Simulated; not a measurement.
# ScAl2: tests of the settings, part 2 of 2

The task, for ScAl2: see how the mixing step moves the results, then sweep the length of the Broyden history.

DFT r2SCAN, scalar-relativistic, plane waves, PAW. The steps go on from the part before.

### Step 8. The sweep of the mixing step side by side

Each run starts from the atoms' densities, without the program's better default start.

```csv
mixing step,converged,SCF cycles,energy above the lowest (meV/atom),CPU time
0.1,yes,8,0.00,19 s
0.2,yes,9,0.00,26 s
0.4,yes,7,0.00,19 s
0.6,yes,7,0.00,21 s
1,yes,7,0.00,20 s
```

CPU times come from a shared host, so they are rough.

Residual dr2 (eV) at cycles 1, 3, 5 and 9:

```csv
mixing step,1,3,5,9
0.1,1.7e+00,3.6e-01,1.2e-03,done
0.2,1.7e+00,1.0e-01,4.6e-03,3.3e-09
0.4,1.7e+00,5.3e-02,5.1e-05,done
0.6,1.7e+00,4.3e-02,7.7e-06,done
1,1.7e+00,5.1e-02,1.5e-05,done
```

### Step 9. Length of the Broyden history set to 1

input.yaml

```yaml
crystal:
  lattice:
    - [0.0, 3.7776526849, 3.7776526849]
    - [3.7776526849, 0.0, 3.7776526849]
    - [3.7776526849, 3.7776526849, 0.0]
  atoms:
    - { symbol: Sc, position: [0.5, 0.5, 0.5] }
    - { symbol: Sc, position: [0.75, 0.75, 0.75] }
    - { symbol: Al, position: [0.125, 0.125, 0.125] }
    - { symbol: Al, position: [0.625, 0.125, 0.125] }
    - { symbol: Al, position: [0.125, 0.625, 0.125] }
    - { symbol: Al, position: [0.125, 0.125, 0.625] }
basis:
  ecutwfc: 500
kpoints:
  mp_grid: { grid: [8, 8, 8] }
hamiltonian:
  xc: r2scan
scf:
  occupations: { method: gaussian, width: 0.1 }
  mixing: { ndim: 1, algorithm: broyden }
  max_iter: 120
  lower_state_search: "off"
  initial_density: { chi_scale: 0, normalization: atom }
output:
  forces: true
  stress: true
  eigenvalues: true
```

Run with:

```bash
$ dft run input.yaml --threads 1 --pin off --max-ram 2560MiB --backend cpu --events-out ev --progress --plain --runs-dir out
```

The program printed (excerpt; [...] marks lines left out):

```text
Warning: RAYON_NUM_THREADS=1 ignored (pool sized by the plan → 1); use --threads N
[...]
Pseudopotentials: kind: paw
Pseudopotential: Sc, paw, valence charge 11, recommended cutoff 500 eV (meta_gga), Sc.paw
Pseudopotential: Al, paw, valence charge 3, recommended cutoff 500 eV (meta_gga), Al.paw
Functional definition: r2SCAN
[...]
Crystal: 6 atoms, lattice volume = 107.819 Å³
Basis set: ecut = 500 eV, 2733 PW (Γ), exchange–correlation on 160×160×160 points (64 copies of the dense FFT grid, shifted against one another)
Bands: 23, of which v1, the nominal top of the filled ones, is band 17 counted from 1 (16 counted from 0)
Symmetry: 48 space group operations
Space group: Fd-3m (ITA 227), of the structure as read, at distance tolerance 4.8e-5 Å
k-points: 29 of 512
[...]
Stability not checked: this state was not tested for a lower state beside it, because the mixer in use, unlike msr1, does not test its closes by its own steps (another_mixer; see scf.mixing.algorithm and scf.lower_state_search)
Free energy (F): -6446.050376 eV
[...]
E sigma→0 (E₀):  -6446.038500 eV
Entropy (-TS):   -0.023753 eV (-3.959 meV/atom)
Fermi energy:    9.077025 eV
[...]
--- Forces (eV/Å), atoms counted from 1 ---
  atom   1  Sc     0.00000000     0.00000000    -0.00000000
  atom   2  Sc    -0.00000000    -0.00000000    -0.00000000
  atom   3  Al    -0.00000000     0.00000000    -0.00000000
  atom   4  Al    -0.00000000    -0.00000000    -0.00000000
  atom   5  Al    -0.00000000     0.00000000    -0.00000000
  atom   6  Al    -0.00000000    -0.00000000    -0.00000000
[...]
--- Stress (GPa, compression-positive) ---
        0.025665       0.000000       0.000000
        0.000000       0.025665       0.000000
        0.000000       0.000000       0.025665
  P = ⅓ Tr σ = 0.0257 GPa (0.257 kbar)
--- Band table (eV; the first three rows and the last of 29) ---
[... band rows left out ...]
[...]
```

Run time: 25 s. Hardware: 1 thread of Intel Xeon at 2.50GHz (Skylake/Cascade Lake), shared host; peak memory 0.66 GiB.

Read-out: -1074.3397 eV/atom at zero smearing, pressure 0.03 GPa and no gap on the mesh.

### Step 10. Length of the Broyden history: 3

input.yaml, as its differences from that of step 9:

```diff
@@ -20,3 +20,3 @@
   occupations: { method: gaussian, width: 0.1 }
-  mixing: { ndim: 1, algorithm: broyden }
+  mixing: { ndim: 3, algorithm: broyden }
   max_iter: 120
```

Run with:

```bash
$ dft run input.yaml --threads 1 --pin off --max-ram 2560MiB --backend cpu --events-out ev --progress --plain --runs-dir out
```

The program printed (excerpt; [...] marks lines left out):

```text
Warning: RAYON_NUM_THREADS=1 ignored (pool sized by the plan → 1); use --threads N
[...]
[... 4 set-up lines as earlier in the session ...]
[...]
Crystal: 6 atoms, lattice volume = 107.819 Å³
Basis set: ecut = 500 eV, 2733 PW (Γ), exchange–correlation on 160×160×160 points (64 copies of the dense FFT grid, shifted against one another)
Bands: 23, of which v1, the nominal top of the filled ones, is band 17 counted from 1 (16 counted from 0)
[... 2 set-up lines as earlier in the session ...]
k-points: 29 of 512
[...]
Stability not checked: this state was not tested for a lower state beside it, because the mixer in use, unlike msr1, does not test its closes by its own steps (another_mixer; see scf.mixing.algorithm and scf.lower_state_search)
Free energy (F): -6446.050376 eV
[...]
E sigma→0 (E₀):  -6446.038499 eV
Entropy (-TS):   -0.023754 eV (-3.959 meV/atom)
Fermi energy:    9.077004 eV
[...]
--- Forces (eV/Å), atoms counted from 1 ---
  atom   1  Sc    -0.00000000     0.00000000    -0.00000000
  atom   2  Sc     0.00000000     0.00000000     0.00000000
  atom   3  Al    -0.00000000     0.00000000     0.00000000
  atom   4  Al    -0.00000000    -0.00000000    -0.00000000
  atom   5  Al    -0.00000000     0.00000000     0.00000000
  atom   6  Al    -0.00000000     0.00000000    -0.00000000
[...]
--- Stress (GPa, compression-positive) ---
        0.025789       0.000000       0.000000
       -0.000000       0.025789       0.000000
        0.000000      -0.000000       0.025789
  P = ⅓ Tr σ = 0.0258 GPa (0.258 kbar)
--- Band table (eV; the first three rows and the last of 29) ---
[... band rows left out ...]
[...]
```

It took 22 s on 1 thread of Intel Xeon at 2.50GHz (Skylake/Cascade Lake), shared host; peak memory 0.67 GiB.

This run gives -1074.3397 eV/atom at zero smearing, pressure 0.03 GPa and no gap on the mesh.

### Step 11. Length of the Broyden history set to 5

input.yaml, as its differences from that of step 10:

```diff
@@ -20,3 +20,3 @@
   occupations: { method: gaussian, width: 0.1 }
-  mixing: { ndim: 3, algorithm: broyden }
+  mixing: { ndim: 5, algorithm: broyden }
   max_iter: 120
```

Run with:

```bash
$ dft run input.yaml --threads 1 --pin off --max-ram 2560MiB --backend cpu --events-out ev --progress --plain --runs-dir out
```

The program printed (excerpt; [...] marks lines left out):

```text
Warning: RAYON_NUM_THREADS=1 ignored (pool sized by the plan → 1); use --threads N
[...]
[... 4 set-up lines as earlier in the session ...]
[...]
Crystal: 6 atoms, lattice volume = 107.819 Å³
Basis set: ecut = 500 eV, 2733 PW (Γ), exchange–correlation on 160×160×160 points (64 copies of the dense FFT grid, shifted against one another)
Bands: 23, of which v1, the nominal top of the filled ones, is band 17 counted from 1 (16 counted from 0)
[... 2 set-up lines as earlier in the session ...]
k-points: 29 of 512
[...]
Stability not checked: this state was not tested for a lower state beside it, because the mixer in use, unlike msr1, does not test its closes by its own steps (another_mixer; see scf.mixing.algorithm and scf.lower_state_search)
Free energy (F): -6446.050376 eV
[...]
E sigma→0 (E₀):  -6446.038499 eV
Entropy (-TS):   -0.023753 eV (-3.959 meV/atom)
Fermi energy:    9.077039 eV
[...]
--- Forces (eV/Å), atoms counted from 1 ---
  atom   1  Sc    -0.00000000     0.00000000    -0.00000000
  atom   2  Sc    -0.00000000    -0.00000000     0.00000000
  atom   3  Al    -0.00000000     0.00000000     0.00000000
  atom   4  Al    -0.00000000     0.00000000    -0.00000000
  atom   5  Al    -0.00000000     0.00000000     0.00000000
  atom   6  Al    -0.00000000    -0.00000000    -0.00000000
[...]
--- Stress (GPa, compression-positive) ---
        0.025868      -0.000000       0.000000
       -0.000000       0.025868       0.000000
       -0.000000      -0.000000       0.025868
  P = ⅓ Tr σ = 0.0259 GPa (0.259 kbar)
--- Band table (eV; the first three rows and the last of 29) ---
[... band rows left out ...]
[...]
```

Wall time 18 s (1 thread of Intel Xeon at 2.50GHz (Skylake/Cascade Lake), shared host); peak memory 0.67 GiB.

Result: -1074.3397 eV/atom at zero smearing, pressure 0.03 GPa and no gap on the mesh.

### Step 12. Length of the Broyden history set to 8

input.yaml, as its differences from that of step 11:

```diff
@@ -20,3 +20,3 @@
   occupations: { method: gaussian, width: 0.1 }
-  mixing: { ndim: 5, algorithm: broyden }
+  mixing: { ndim: 8, algorithm: broyden }
   max_iter: 120
```

Run with:

```bash
$ dft run input.yaml --threads 1 --pin off --max-ram 2560MiB --backend cpu --events-out ev --progress --plain --runs-dir out
```

The program printed (excerpt; [...] marks lines left out):

```text
Warning: RAYON_NUM_THREADS=1 ignored (pool sized by the plan → 1); use --threads N
[...]
[... 4 set-up lines as earlier in the session ...]
[...]
Crystal: 6 atoms, lattice volume = 107.819 Å³
Basis set: ecut = 500 eV, 2733 PW (Γ), exchange–correlation on 160×160×160 points (64 copies of the dense FFT grid, shifted against one another)
Bands: 23, of which v1, the nominal top of the filled ones, is band 17 counted from 1 (16 counted from 0)
[... 2 set-up lines as earlier in the session ...]
k-points: 29 of 512
[...]
Stability not checked: this state was not tested for a lower state beside it, because the mixer in use, unlike msr1, does not test its closes by its own steps (another_mixer; see scf.mixing.algorithm and scf.lower_state_search)
Free energy (F): -6446.050376 eV
[...]
E sigma→0 (E₀):  -6446.038499 eV
Entropy (-TS):   -0.023753 eV (-3.959 meV/atom)
Fermi energy:    9.077047 eV
[...]
--- Forces (eV/Å), atoms counted from 1 ---
  atom   1  Sc    -0.00000000    -0.00000000     0.00000000
  atom   2  Sc    -0.00000000     0.00000000    -0.00000000
  atom   3  Al    -0.00000000     0.00000000     0.00000000
  atom   4  Al    -0.00000000     0.00000000    -0.00000000
  atom   5  Al    -0.00000000     0.00000000     0.00000000
  atom   6  Al    -0.00000000     0.00000000    -0.00000000
[...]
--- Stress (GPa, compression-positive) ---
        0.025888      -0.000000      -0.000000
        0.000000       0.025888      -0.000000
        0.000000      -0.000000       0.025888
  P = ⅓ Tr σ = 0.0259 GPa (0.259 kbar)
--- Band table (eV; the first three rows and the last of 29) ---
[... band rows left out ...]
[...]
```

It took 20 s on 1 thread of Intel Xeon at 2.50GHz (Skylake/Cascade Lake), shared host; peak memory 0.68 GiB.

This run gives -1074.3397 eV/atom at zero smearing, pressure 0.03 GPa and no gap on the mesh.

### Step 13. The sweep of the length of the Broyden history side by side

All start from plain superposed atomic densities. The mixer is switched to Broyden's for this series.

```
length of the Broyden history  converged  SCF cycles  energy above the lowest (meV/atom)  CPU time
                            1        yes          10                                0.00      25 s
                            3        yes           9                                0.00      22 s
                            5        yes           9                                0.00      18 s
                            8        yes           9                                0.00      20 s
```

The times were taken beside other jobs on the same host; read them as orders of magnitude.

Residual dr2 (eV) at cycles 1, 3, 5 and 9:

| length of the Broyden history | 1 | 3 | 5 | 9 |
| --- | --- | --- | --- | --- |
| 1 | 1.7e+00 | 7.8e-02 | 2.0e-04 | 1.9e-07 |
| 3 | 1.7e+00 | 7.8e-02 | 1.6e-04 | 5.3e-08 |
| 5 | 1.7e+00 | 7.8e-02 | 1.6e-04 | 2.3e-08 |
| 8 | 1.7e+00 | 7.8e-02 | 1.6e-04 | 2.3e-08 |

### Step 14. Results

The summary covers parts 1 to 2.

| quantity | value |
| --- | --- |
| fewest cycles, mixing step | 7 with 0.4, 0.6 and 1 |
| fewest cycles, length of the Broyden history | 9 with 3, 5 and 8 |

Cycles by mixing step: 7 for 0.4, 0.6 and 1, up to 9 for 0.2. All converged runs end on the same energy: here the setting changes the path, not the answer. The default mixer learns its step from the history of residuals, so the typed step mostly sets the first cycles. Cycles by length of the Broyden history: 9 for 3, 5 and 8, up to 10 for 1. A difference of one cycle can be an accident of the threshold.
